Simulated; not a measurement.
# KSi4: a trial structure relaxed, part 2 of 3

Aim: relax a trial structure of KSi4 and see where it ends, then test the end with a random kick.

DFT PBE, scalar-relativistic, plane waves, PAW. Earlier steps stand in the parts before.

### Step 3. A loose first relaxation

The input, input.yaml:

```yaml
crystal:
  lattice:
    - [8.59660975, 0.0, 0.0]
    - [0.0, 4.29830487, 0.0]
    - [0.0, 0.0, 17.0]
  atoms:
    - { symbol: K, position: [0.0, 0.0, 0.5] }
    - { symbol: Si, position: [0.25, 0.5, 0.56779824] }
    - { symbol: Si, position: [0.75, 0.5, 0.56779824] }
    - { symbol: Si, position: [0.25, 0.5, 0.43220176] }
    - { symbol: Si, position: [0.75, 0.5, 0.43220176] }
  periodic: [true, true, false]
basis:
  ecutwfc: 420
kpoints:
  mp_grid: { grid: [2, 4, 1] }
hamiltonian:
  xc: pbe
scf:
  occupations: { method: gaussian, width: 0.1 }
  lower_state_search: "off"
output:
  forces: true
  stress: true
  eigenvalues: true
relax:
  adjacent_minimum: "off"
  f_tol: 0.04
  max_steps: 70
  cell: { stress_2d_tol: 0.16 }
```

Run with:

```bash
$ dft run input.yaml --threads 1 --pin off --max-ram 2048MiB --backend cpu --events-out ev --progress --plain --runs-dir out
```

The log of the run:

```text
Warning: crystal.periodic: the lattice vector that does not repeat stood 0.000° off the slab's normal, 17.000 Å along it as the deck builds it. The run solves the slab on a vector along the normal, 28.410 Å long, with every atom where it was (on the deck's vector they left 14.69 Å outside them, and the widest stretch free of ions among them is 1.15 Å). A fractional position that the run reports is one of the run's cell, which starts as this one, and not of the deck's: it goes into a deck with that cell's vectors. The slab on that cell runs as it stands in a deck that lists each atom with its symbol and moment, types crystal.periodic and leaves out crystal.checkpoint, crystal.saddle_side, crystal.structure_sha256, crystal.space_group, crystal.setting, crystal.reduce_to_primitive, crystal.supercell, crystal.defects and each atom's wyckoff. Where those keys changed the vectors of the plane, lay the indices of each lattice_plane and lattice_line anew on these rows. Along the normal they count this vector already. An outside_sphere can name other atoms there (type this run's as sites). In the order of the run's atom list the slab is: crystal.lattice: [[8.59660975, 0.0, 0.0], [0.0, 4.29830487, 0.0], [0.0, 0.0, 28.410280320000002]]; position: [0.0, 0.0, 0.29918747383904726]; position: [0.25, 0.5, 0.3397562421517142]; position: [0.75, 0.5, 0.3397562421517142]; position: [0.25, 0.5, 0.25861870552638033]; position: [0.75, 0.5, 0.25861870552638033];
Warning: RAYON_NUM_THREADS=1 ignored (pool sized by the plan → 1); use --threads N
crystal.periodic: the lattice vector that does not repeat stood 0.000° off the slab's normal, 17.000 Å along it as the deck builds it. The run solves the slab on a vector along the normal, 28.410 Å long, with every atom where it was (on the deck's vector they left 14.69 Å outside them, and the widest stretch free of ions among them is 1.15 Å). A fractional position that the run reports is one of the run's cell, which starts as this one, and not of the deck's: it goes into a deck with that cell's vectors. The slab on that cell runs as it stands in a deck that lists each atom with its symbol and moment, types crystal.periodic and leaves out crystal.checkpoint, crystal.saddle_side, crystal.structure_sha256, crystal.space_group, crystal.setting, crystal.reduce_to_primitive, crystal.supercell, crystal.defects and each atom's wyckoff. Where those keys changed the vectors of the plane, lay the indices of each lattice_plane and lattice_line anew on these rows. Along the normal they count this vector already. An outside_sphere can name other atoms there (type this run's as sites). In the order of the run's atom list the slab is: crystal.lattice: [[8.59660975, 0.0, 0.0], [0.0, 4.29830487, 0.0], [0.0, 0.0, 28.410280320000002]]; position: [0.0, 0.0, 0.29918747383904726]; position: [0.25, 0.5, 0.3397562421517142]; position: [0.75, 0.5, 0.3397562421517142]; position: [0.25, 0.5, 0.25861870552638033]; position: [0.75, 0.5, 0.25861870552638033];
Engine: dft, aarch64-unknown-linux-gnu
Pseudopotentials: kind: paw
Pseudopotential: K, paw, valence charge 9, recommended cutoff 420 eV (normal), K.paw
Pseudopotential: Si, paw, valence charge 4, recommended cutoff 420 eV (normal), Si.paw
Functional definition: PBE
  parameter kappa = 0.804
  parameter beta = 0.06672455060314922
  exchange = pbe_x(kappa = kappa, mu = beta*pi^2/3)
  correlation = pbe_c(beta = beta)
Crystal: 5 atoms, lattice volume = 1049.784 Å³
Basis set: ecut = 420 eV, 20529 PW (Γ), exchange–correlation on 120×60×384 points (8 copies of the dense FFT grid, shifted against one another)
Bands: 18, of which v1, the nominal top of the filled ones, is band 13 counted from 1 (12 counted from 0)
Symmetry: 8 space group operations
Space group: Pmmm (ITA 47), of the structure as read, at distance tolerance 1.0e-4 Å
k-points: 6 of 8
Non-local potential: K, projectors of the file, l = 0: 3, l = 1: 2, l = 2: 2
Non-local potential: Si, projectors of the file, l = 0: 2, l = 1: 2, l = 2: 2
PAW form: soft (Blöchl's): semilocal exchange-correlation on the pseudo side does not see the compensation charge
PAW one-centre angular grid: K, 110 points (default); XC on 64 Gauss nodes
PAW one-centre angular grid: Si, 110 points (default); XC on 64 Gauss nodes
Initial density: superposition of atomic densities (neutral atoms: chi_scale 0, normalization atom), corrected by the library's trained network
Initial wavefunctions: pseudopotential atomic-orbital guess
Functional: x = pbe(κ = 0.804, μ = 0.2195149727645171), c = pbe(β = 0.06672455060314922)
SCF iter   1: F=—  HF=-4072.627301 eV  |F-HF|=—  |Δ(HF+E_count)|=         —  Δρ=7.55e-4  dr2=2.03e-2  ethr=1.77e-3  ⟨swp⟩=13.3  Hψ=937  notcnv=0
preconditioner: auto → LDOS  [insulator: Δε(μ)=0.141 eV  Ē_g=4.776 eV  σ=0.100 eV  W_gap=0.63  n_scr=38 (ndim 8)  ℏωp=4.7 eV  f_vac=0.748  D(μ)=6.60/eV (n_scr^D=22)  ε∞_Penn≈2.0  β→1.0]
SCF iter   2: F=—  HF=-4072.631041 eV  |F-HF|=—  |Δ(HF+E_count)|=   3.74e-3  Δρ=4.18e-4  dr2=2.38e-3  ethr=8.12e-5  ⟨swp⟩=2.2  Hψ=215  notcnv=0
SCF iter   3: F=—  HF=-4072.631826 eV  |F-HF|=—  |Δ(HF+E_count)|=   7.85e-4  Δρ=1.49e-4  dr2=9.75e-4  ethr=9.53e-6  ⟨swp⟩=2.5  Hψ=184  notcnv=0
SCF iter   4: F=—  HF=-4072.631670 eV  |F-HF|=—  |Δ(HF+E_count)|=   1.56e-4  Δρ=3.20e-5  dr2=1.80e-5  ethr=3.90e-6  ⟨swp⟩=2.2  Hψ=148  notcnv=0
SCF iter   5: F=—  HF=-4072.631812 eV  |F-HF|=—  |Δ(HF+E_count)|=   1.42e-4  Δρ=7.48e-6  dr2=1.03e-6  ethr=7.20e-8  ⟨swp⟩=3.2  Hψ=224  notcnv=0
SCF iter   6: F=-4072.631813 eV  HF=-4072.631813 eV  |F-HF|=1.44e-7  |Δ(HF+E_count)|=   1.02e-6  Δρ=1.59e-6  dr2=4.69e-8  ethr=4.00e-10  ⟨swp⟩=11.5  Hψ=670  notcnv=0
SCF 1 converged in 6 iterations: F = -4072.631813 eV  dr2 = 4.69e-8
relax step   1: F+E_penalty+E_count = -4072.63181275 eV  Δ(F+E_penalty+E_count) = +0.000e0 eV  max|allowed force component| = 8.725e-1 eV/Å  Δτ_max = 0.0000 Å  P = +0.117 N/m  Ω = 1049.784 Å³  fix = [c, alpha, beta]  reactions: c +0.000 N/m  (6 SCF iters, dr2 threshold 1.00e-7 eV, accepted)
[... from here on, the SCF cycles and remarks between the steps are left out ...]
relax step   2: F+E_penalty+E_count = -4073.11528693 eV  Δ(F+E_penalty+E_count) = -4.835e-1 eV  max|allowed force component| = 5.562e-1 eV/Å  Δτ_max = 0.1949 Å  P = -0.509 N/m  Ω = 1043.224 Å³  energy of the carried Pulay correction = +5.198e-5 eV  fix = [c, alpha, beta]  reactions: c +0.000 N/m  (7 SCF iters, dr2 threshold 5.00e-7 eV, accepted)
relax step   3: F+E_penalty+E_count = -4073.58812180 eV  Δ(F+E_penalty+E_count) = -4.728e-1 eV  max|allowed force component| = 6.649e-1 eV/Å  Δτ_max = 0.1949 Å  P = -1.070 N/m  Ω = 1033.150 Å³  energy of the carried Pulay correction = +1.324e-4 eV  fix = [c, alpha, beta]  reactions: c +0.000 N/m  (7 SCF iters, dr2 threshold 5.00e-7 eV, accepted)
relax step   4: F+E_penalty+E_count = -4074.17907167 eV  Δ(F+E_penalty+E_count) = -5.909e-1 eV  max|allowed force component| = 9.385e-1 eV/Å  Δτ_max = 0.1954 Å  P = -1.354 N/m  Ω = 1020.865 Å³  energy of the carried Pulay correction = +2.316e-4 eV  fix = [c, alpha, beta]  reactions: c +0.000 N/m  (10 SCF iters, dr2 threshold 5.00e-7 eV, accepted)
relax step   5: F+E_penalty+E_count = -4074.94920301 eV  Δ(F+E_penalty+E_count) = -7.701e-1 eV  max|allowed force component| = 1.031e0 eV/Å  Δτ_max = 0.1950 Å  P = -1.401 N/m  Ω = 1009.680 Å³  energy of the carried Pulay correction = +3.230e-4 eV  fix = [c, alpha, beta]  reactions: c +0.000 N/m  (8 SCF iters, dr2 threshold 5.00e-7 eV, accepted)
relax step   6: F+E_penalty+E_count = -4075.60891076 eV  Δ(F+E_penalty+E_count) = -6.597e-1 eV  max|allowed force component| = 1.029e0 eV/Å  Δτ_max = 0.1948 Å  P = -1.145 N/m  Ω = 996.165 Å³  energy of the carried Pulay correction = +4.346e-4 eV  fix = [c, alpha, beta]  reactions: c +0.000 N/m  (8 SCF iters, dr2 threshold 5.00e-7 eV, accepted)
relax step   7: F+E_penalty+E_count = -4075.78926158 eV  Δ(F+E_penalty+E_count) = -1.804e-1 eV  max|allowed force component| = 5.780e-1 eV/Å  Δτ_max = 0.1416 Å  P = -0.796 N/m  Ω = 941.473 Å³  energy of the carried Pulay correction = +9.022e-4 eV  fix = [c, alpha, beta]  reactions: c +0.000 N/m  (7 SCF iters, dr2 threshold 5.00e-7 eV, accepted)
relax step   8: F+E_penalty+E_count = -4075.84022107 eV  Δ(F+E_penalty+E_count) = -5.096e-2 eV  max|allowed force component| = 5.476e-1 eV/Å  Δτ_max = 0.0633 Å  P = -1.619 N/m  Ω = 933.178 Å³  energy of the carried Pulay correction = +9.753e-4 eV  fix = [c, alpha, beta]  reactions: c +0.000 N/m  (7 SCF iters, dr2 threshold 5.00e-7 eV, accepted)
relax step   9: F+E_penalty+E_count = -4075.94338870 eV  Δ(F+E_penalty+E_count) = -1.032e-1 eV  max|allowed force component| = 3.796e-1 eV/Å  Δτ_max = 0.0600 Å  P = -0.652 N/m  Ω = 895.026 Å³  energy of the carried Pulay correction = +1.320e-3 eV  fix = [c, alpha, beta]  reactions: c +0.000 N/m  (7 SCF iters, dr2 threshold 5.00e-7 eV, accepted)
relax step  10: F+E_penalty+E_count = -4075.99620569 eV  Δ(F+E_penalty+E_count) = -5.282e-2 eV  max|allowed force component| = 6.635e-2 eV/Å  Δτ_max = 0.0335 Å  P = -0.699 N/m  Ω = 875.159 Å³  energy of the carried Pulay correction = +1.505e-3 eV  fix = [c, alpha, beta]  reactions: c +0.000 N/m  (7 SCF iters, dr2 threshold 5.00e-7 eV, accepted)
relax step  11: F+E_penalty+E_count = -4076.07368576 eV  Δ(F+E_penalty+E_count) = -7.748e-2 eV  max|allowed force component| = 4.183e-2 eV/Å  Δτ_max = 0.0284 Å  P = -0.204 N/m  Ω = 817.436 Å³  energy of the carried Pulay correction = +2.064e-3 eV  fix = [c, alpha, beta]  reactions: c +0.000 N/m  (6 SCF iters, dr2 threshold 5.00e-7 eV, accepted)
relax step  12: F+E_penalty+E_count = -4076.27038670 eV  Δ(F+E_penalty+E_count) = -1.967e-1 eV  max|allowed force component| = 6.378e-1 eV/Å  Δτ_max = 0.0127 Å  P = -0.386 N/m  Ω = 776.500 Å³  energy of the carried Pulay correction = +2.483e-3 eV  fix = [c, alpha, beta]  reactions: c +0.000 N/m  (7 SCF iters, dr2 threshold 5.00e-7 eV, accepted)
relax step  13: F+E_penalty+E_count = -4076.70136141 eV  Δ(F+E_penalty+E_count) = -4.310e-1 eV  max|allowed force component| = 1.020e-1 eV/Å  Δτ_max = 0.0174 Å  P = -1.009 N/m  Ω = 740.309 Å³  energy of the carried Pulay correction = +2.869e-3 eV  fix = [c, alpha, beta]  reactions: c +0.000 N/m  (9 SCF iters, dr2 threshold 5.00e-7 eV, accepted)
relax step  14: F+E_penalty+E_count = -4077.14202858 eV  Δ(F+E_penalty+E_count) = -4.407e-1 eV  max|allowed force component| = 9.666e-2 eV/Å  Δτ_max = 0.0114 Å  P = -1.213 N/m  Ω = 708.056 Å³  energy of the carried Pulay correction = +3.226e-3 eV  fix = [c, alpha, beta]  reactions: c +0.000 N/m  (8 SCF iters, dr2 threshold 5.00e-7 eV, accepted)
relax step  15: F+E_penalty+E_count = -4077.52444179 eV  Δ(F+E_penalty+E_count) = -3.824e-1 eV  max|allowed force component| = 1.366e-1 eV/Å  Δτ_max = 0.0249 Å  P = -0.928 N/m  Ω = 674.672 Å³  energy of the carried Pulay correction = +3.610e-3 eV  fix = [c, alpha, beta]  reactions: c +0.000 N/m  (7 SCF iters, dr2 threshold 5.00e-7 eV, accepted)
relax step  16: F+E_penalty+E_count = -4077.72118252 eV  Δ(F+E_penalty+E_count) = -1.967e-1 eV  max|allowed force component| = 3.839e-1 eV/Å  Δτ_max = 0.0445 Å  P = +0.484 N/m  Ω = 637.437 Å³  energy of the carried Pulay correction = +4.055e-3 eV  fix = [c, alpha, beta]  reactions: c +0.000 N/m  (7 SCF iters, dr2 threshold 5.00e-7 eV, accepted)
relax step  17: F+E_penalty+E_count = -4077.58707441 eV  Δ(F+E_penalty+E_count) = +1.341e-1 eV  max|allowed force component| = 4.154e-1 eV/Å  Δτ_max = 0.1235 Å  P = +2.003 N/m  Ω = 561.230 Å³  energy of the carried Pulay correction = +5.030e-3 eV  fix = [c, alpha, beta]  (8 SCF iters, dr2 threshold 5.00e-7 eV, rejected (line search))
relax step  18: F+E_penalty+E_count = -4077.65247012 eV  Δ(F+E_penalty+E_count) = +6.871e-2 eV  max|allowed force component| = 3.719e-1 eV/Å  Δτ_max = 0.0821 Å  P = -1.482 N/m  Ω = 617.597 Å³  energy of the carried Pulay correction = +4.301e-3 eV  fix = [c, alpha, beta]  (13 SCF iters, rejected (line search))
relax step  19: F+E_penalty+E_count = -4077.71975388 eV  Δ(F+E_penalty+E_count) = +1.429e-3 eV  max|allowed force component| = 4.356e-1 eV/Å  Δτ_max = 0.0348 Å  P = -0.266 N/m  Ω = 628.451 Å³  energy of the carried Pulay correction = +4.166e-3 eV  fix = [c, alpha, beta]  (10 SCF iters, rejected (line search))
relax step  20: F+E_penalty+E_count = -4077.73958017 eV  Δ(F+E_penalty+E_count) = -1.840e-2 eV  max|allowed force component| = 5.104e-2 eV/Å  Δτ_max = 0.0119 Å  P = -0.096 N/m  Ω = 637.629 Å³  energy of the carried Pulay correction = +4.053e-3 eV  fix = [c, alpha, beta]  reactions: c +0.000 N/m  (9 SCF iters, accepted)
relax step  21: F+E_penalty+E_count = -4077.73579216 eV  Δ(F+E_penalty+E_count) = +3.788e-3 eV  max|allowed force component| = 7.629e-2 eV/Å  Δτ_max = 0.0051 Å  P = +0.423 N/m  Ω = 626.463 Å³  energy of the carried Pulay correction = +4.190e-3 eV  fix = [c, alpha, beta]  (6 SCF iters, dr2 threshold 1.63e-7 eV, rejected (line search))
relax step  22: F+E_penalty+E_count = -4077.74116893 eV  Δ(F+E_penalty+E_count) = -1.589e-3 eV  max|allowed force component| = 4.172e-2 eV/Å  Δτ_max = 0.0048 Å  P = -0.027 N/m  Ω = 636.951 Å³  energy of the carried Pulay correction = +4.061e-3 eV  fix = [c, alpha, beta]  reactions: c +0.000 N/m  (9 SCF iters, accepted)
relax step  23: F+E_penalty+E_count = -4077.74164957 eV  Δ(F+E_penalty+E_count) = -4.806e-4 eV  max|allowed force component| = 2.466e-2 eV/Å  Δτ_max = 0.0027 Å  P = -0.001 N/m  Ω = 636.832 Å³  energy of the carried Pulay correction = +4.063e-3 eV  fix = [c, alpha, beta]  reactions: c +0.000 N/m  (5 SCF iters, dr2 threshold 1.09e-7 eV, accepted)
relax step  24: F+E_penalty+E_count = -4077.74084342 eV  Δ(F+E_penalty+E_count) = +8.061e-4 eV  max|allowed force component| = 2.470e-2 eV/Å  Δτ_max = 0.0000 Å  P = -0.005 N/m  Ω = 636.832 Å³  fix = [c, alpha, beta]  reactions: c +0.000 N/m  stress off target by 1.34e-2 N/m on what of the cell is left free  SCF on the basis re-selected at this cell (its energy is not comparable with the rows above)  (6 SCF iters)
basis re-selected at this cell: Δ(F+E_penalty+E_count) = +8.061e-4 eV, ΔP = -0.004 N/m vs the last step (what re-selecting the basis moved, of the pressure what is left beyond the Pulay correction that the steps carried, after the strain that the cell walked since its last selection, with what the two solves' SCF thresholds leave and, on support functions, any second-order correction that the steps lacked; it is no measure of the basis error at this ecutwfc). The dense FFT grid was sized anew with the basis: this SCF ran on 54×20×192 points, the steps before it on 60×30×192, so part of this shift can come from that change (see relax.cell in the input reference). This SCF's stress stands 1.34e-2 N/m from its target on what of the cell is left free (relax.cell.stress_2d_tol is 1.60e-1 N/m) and its largest allowed force component is 2.47e-2 eV/Å (relax.f_tol is 4.00e-2 eV/Å): within both
SCF converged after 6 iterations
Free energy (F): -4077.740843 eV
Harris-Foulkes:  -4077.740843 eV  (|F-HF|=1.17e-9)
Internal energy: -4077.714683 eV  (E = F + TS)
E sigma→0 (E₀):  -4077.727763 eV
Entropy (-TS):   -0.026161 eV (-5.232 meV/atom)
Fermi energy:    -4.501600 eV
--- Per-component energies (eV) ---
  E_band       = -334.917830
  E_kinetic    = 408.837672
  E_local      = -15337.816753  (includes V_loc(G=0)·N_el)
  E_nonlocal   = 116.827005
  E_hartree    = 7430.919150
  E_xc         = -353.047761
  E_vxc        = -347.672969  (∫ρ·V_xc dr)
  E_paw        = -2831.009648  (= ΣΔE_a)
  E_vpaw       = -36.930321  (= ΣTr[D̂ρ^β])
  E_aug_tail   = 0.000025  (compensation charges beyond the density's cutoff)
  E_ewald      = 6487.575627
  E_smearing   = -0.026161  (= −TS)
  E_closure    = -0.000000  (closes the sum)
  Σ components = -4077.740843   (vs F -4077.740843, Δ=0.00e0)
--- Forces (eV/Å), atoms counted from 1 ---
  atom   1  K     -0.00000000     0.00000000     0.00000000
  atom   2  Si     0.00948831     0.00000000     0.02470402
  atom   3  Si    -0.00948831     0.00000000     0.02470402
  atom   4  Si     0.00948831    -0.00000000    -0.02470402
  atom   5  Si    -0.00948831    -0.00000000    -0.02470402
  max |Σ_I F_I| component: 3.47e-18 eV/Å
--- 2D stress c σ (N/m, compression-positive) ---
        0.003437      -0.000000       0.000000
       -0.000000      -0.013361      -0.000000
        0.000000       0.000000       0.000000
  P = ½ c Tr σ = -0.0050 N/m
--- Band table (eV; the first three rows and the last of 6) ---
  k-point 0: bands = ["-36.1306", "-19.5646", "-19.5473", "-18.5821", "-15.5587", "-12.7748", "-12.4103", "-9.6114", "-8.1495", "-7.5398", "-5.6612", "-5.1457", "-2.6682", "-1.8233 (-1.8233°)", "-1.8059 (-1.8059°)", "-1.0878 (-1.0878°)", "-1.0496", "-0.2882"]
  k-point 1: bands = ["-35.9406", "-19.7478", "-19.3740", "-19.3628", "-14.5493", "-11.7499", "-11.4521", "-8.5312", "-7.1990", "-6.7070", "-4.9850", "-4.9142", "-4.3522", "-2.8163", "-2.8064", "-1.5915", "-1.0640", "-0.6018"]
  k-point 2: bands = ["-35.7389", "-20.7630", "-19.1920", "-19.1499", "-12.6513", "-9.6782", "-9.5659", "-9.1450", "-6.8864", "-6.6268", "-5.9369", "-5.5733", "-4.8085", "-4.5683", "-3.5742", "-2.5545", "-1.4836", "-1.2629"]
  k-point 5: bands = ["-35.7389", "-20.7629", "-19.1920", "-19.1502", "-12.6785", "-9.6684", "-9.4184", "-9.0728", "-6.9084", "-6.8397", "-6.0969", "-5.9330", "-4.8624", "-4.4875", "-2.9548", "-2.6468", "-0.9270", "-0.3357"]
  ° read free of the cell's end (the report's vacuum.weakly_bound_levels)
--- Relaxed structure (23 steps of the walk, 19 accepted, 1 SCFs on fresh bases) ---
  F+E_penalty+E_count = -4077.74084342 eV   max|allowed force component| = 2.470e-2 eV/Å   (the final SCF, on the basis selected at the relaxed cell)
  cell:  # Å, volume = 636.8321 Å³
    - [7.915678356038652, 0.0, 0.0]
    - [0.0, 2.831791694254887, 0.0]
    - [0.0, 0.0, 28.410280320000002]
  atoms:
    - { symbol: K, position: [2.0179158138204558e-19, 8.75131484712791e-38, 0.29918747383904726] }
    - { symbol: Si, position: [0.3553717608057042, 0.49999999999999994, 0.34175270211103925] }
    - { symbol: Si, position: [0.6446282391942959, 0.49999999999999994, 0.34175270211103925] }
    - { symbol: Si, position: [0.3553717608057042, 0.49999999999999994, 0.2566222455670552] }
    - { symbol: Si, position: [0.6446282391942959, 0.49999999999999994, 0.2566222455670552] }
```

Run time: 5.1 min. Hardware: 1 thread of Arm Neoverse V1, shared host; peak memory 0.82 GiB.

The steps of the relaxation:

| step | energy from step 1 (eV/cell) | largest force component (eV/Å) | area (Å²) |
| --- | --- | --- | --- |
| 1 | 0.0000 | 0.8725 | 36.951 |
| 2 | -0.4835 | 0.5562 | 36.720 |
| 3 | -0.9563 | 0.6649 | 36.365 |
| 4 | -1.5473 | 0.9385 | 35.933 |
| 5 | -2.3174 | 1.0315 | 35.539 |
| 6 | -2.9771 | 1.0294 | 35.064 |
| 7 | -3.1574 | 0.5780 | 33.138 |
| 8 | -3.2084 | 0.5476 | 32.846 |
| 9 | -3.3116 | 0.3796 | 31.504 |
| 10 | -3.3644 | 0.0664 | 30.804 |
| 11 | -3.4419 | 0.0418 | 28.773 |
| 12 | -3.6386 | 0.6378 | 27.332 |
| 13 | -4.0695 | 0.1020 | 26.058 |
| 14 | -4.5102 | 0.0967 | 24.923 |
| 15 | -4.8926 | 0.1366 | 23.747 |
| 16 | -5.0894 | 0.3839 | 22.437 |
| 17 | -4.9553 | 0.4154 | 19.754 |
| 18 | -5.0207 | 0.3719 | 21.738 |
| 19 | -5.0879 | 0.4356 | 22.121 |
| 20 | -5.1078 | 0.0510 | 22.444 |
| 21 | -5.1040 | 0.0763 | 22.051 |
| 22 | -5.1094 | 0.0417 | 22.420 |
| 23 | -5.1098 | 0.0247 | 22.416 |
| 24 | -5.1090 | 0.0247 | 22.416 |

Step 1 is the start. The plane-wave basis is chosen anew at step 24, where the geometry repeats and the energy can jump. Not accepted: steps 17, 18, 19, 21. The program itself set the box along c to 28.4 Å, to cut off the images.

|  | before | after |
| --- | --- | --- |
| a (Å) | 8.597 | 7.916 |
| b (Å) | 4.298 | 2.832 |
| γ (°) | 90.0 | 90.0 |
| area (Å²/atom) | 7.39 | 4.48 |
| thickness between outermost nuclei (Å) | 2.31 | 2.42 |
| shortest distance (Å) | 2.305 | 2.290 |
| layer group | pmmm (No. 37) | pmmm (No. 37) |

### Step 4. Coarse relaxation, continued

The end of the coarse run is the new start.

The input, input.yaml:

```yaml
crystal:
  lattice:
    - [7.915678356, 0.0, 0.0]
    - [0.0, 2.8317916943, 0.0]
    - [0.0, 0.0, 28.41028032]
  atoms:
    - { symbol: K, position: [0.0, 0.0, 0.2991874738] }
    - { symbol: Si, position: [0.3553717608, 0.5, 0.3417527021] }
    - { symbol: Si, position: [0.6446282392, 0.5, 0.3417527021] }
    - { symbol: Si, position: [0.3553717608, 0.5, 0.2566222456] }
    - { symbol: Si, position: [0.6446282392, 0.5, 0.2566222456] }
  periodic: [true, true, false]
basis:
  ecutwfc: 420
kpoints:
  mp_grid: { grid: [2, 6, 1] }
hamiltonian:
  xc: pbe
scf:
  occupations: { method: gaussian, width: 0.1 }
  lower_state_search: "off"
output:
  forces: true
  stress: true
  eigenvalues: true
relax:
  adjacent_minimum: "off"
  f_tol: 0.04
  max_steps: 70
  cell: { stress_2d_tol: 0.16 }
```

Run with:

```bash
$ dft run input.yaml --threads 1 --pin off --max-ram 2048MiB --backend cpu --events-out ev --progress --plain --runs-dir out
```

The log of the run (excerpt; [...] marks lines left out):

```text
[...]
relax step   7: F+E_penalty+E_count = -4078.14866425 eV  Δ(F+E_penalty+E_count) = +3.316e-4 eV  max|allowed force component| = 1.499e-2 eV/Å  Δτ_max = 0.0000 Å  P = -0.012 N/m  Ω = 601.185 Å³  fix = [c, alpha, beta]  reactions: c +0.000 N/m  stress off target by 6.46e-2 N/m on what of the [...]
SCF converged after 5 iterations
Free energy (F): -4078.148664 eV
[...]
E sigma→0 (E₀):  -4078.146222 eV
[...]
    - [0.0, 2.659807181836533, 0.0]
    - [0.0, 0.0, 28.41028032]
  atoms:
    - { symbol: K, position: [-2.433057354999021e-35, 0.0, 0.29918747383999994] }
    - { symbol: Si, position: [0.35018368611628214, 0.49999999999999994, 0.3420271095790142] }
    - { symbol: Si, position: [0.6498163138837175, 0.49999999999999994, 0.3420271095790142] }
    - { symbol: Si, position: [0.35018368611628214, 0.49999999999999994, 0.25634783810098577] }
    - { symbol: Si, position: [0.6498163138837175, 0.49999999999999994, 0.25634783810098577] }
```

It took 74 s on 1 thread of Arm Neoverse V1, shared host; peak memory 0.6 GiB.

[end of part 2 of 3]
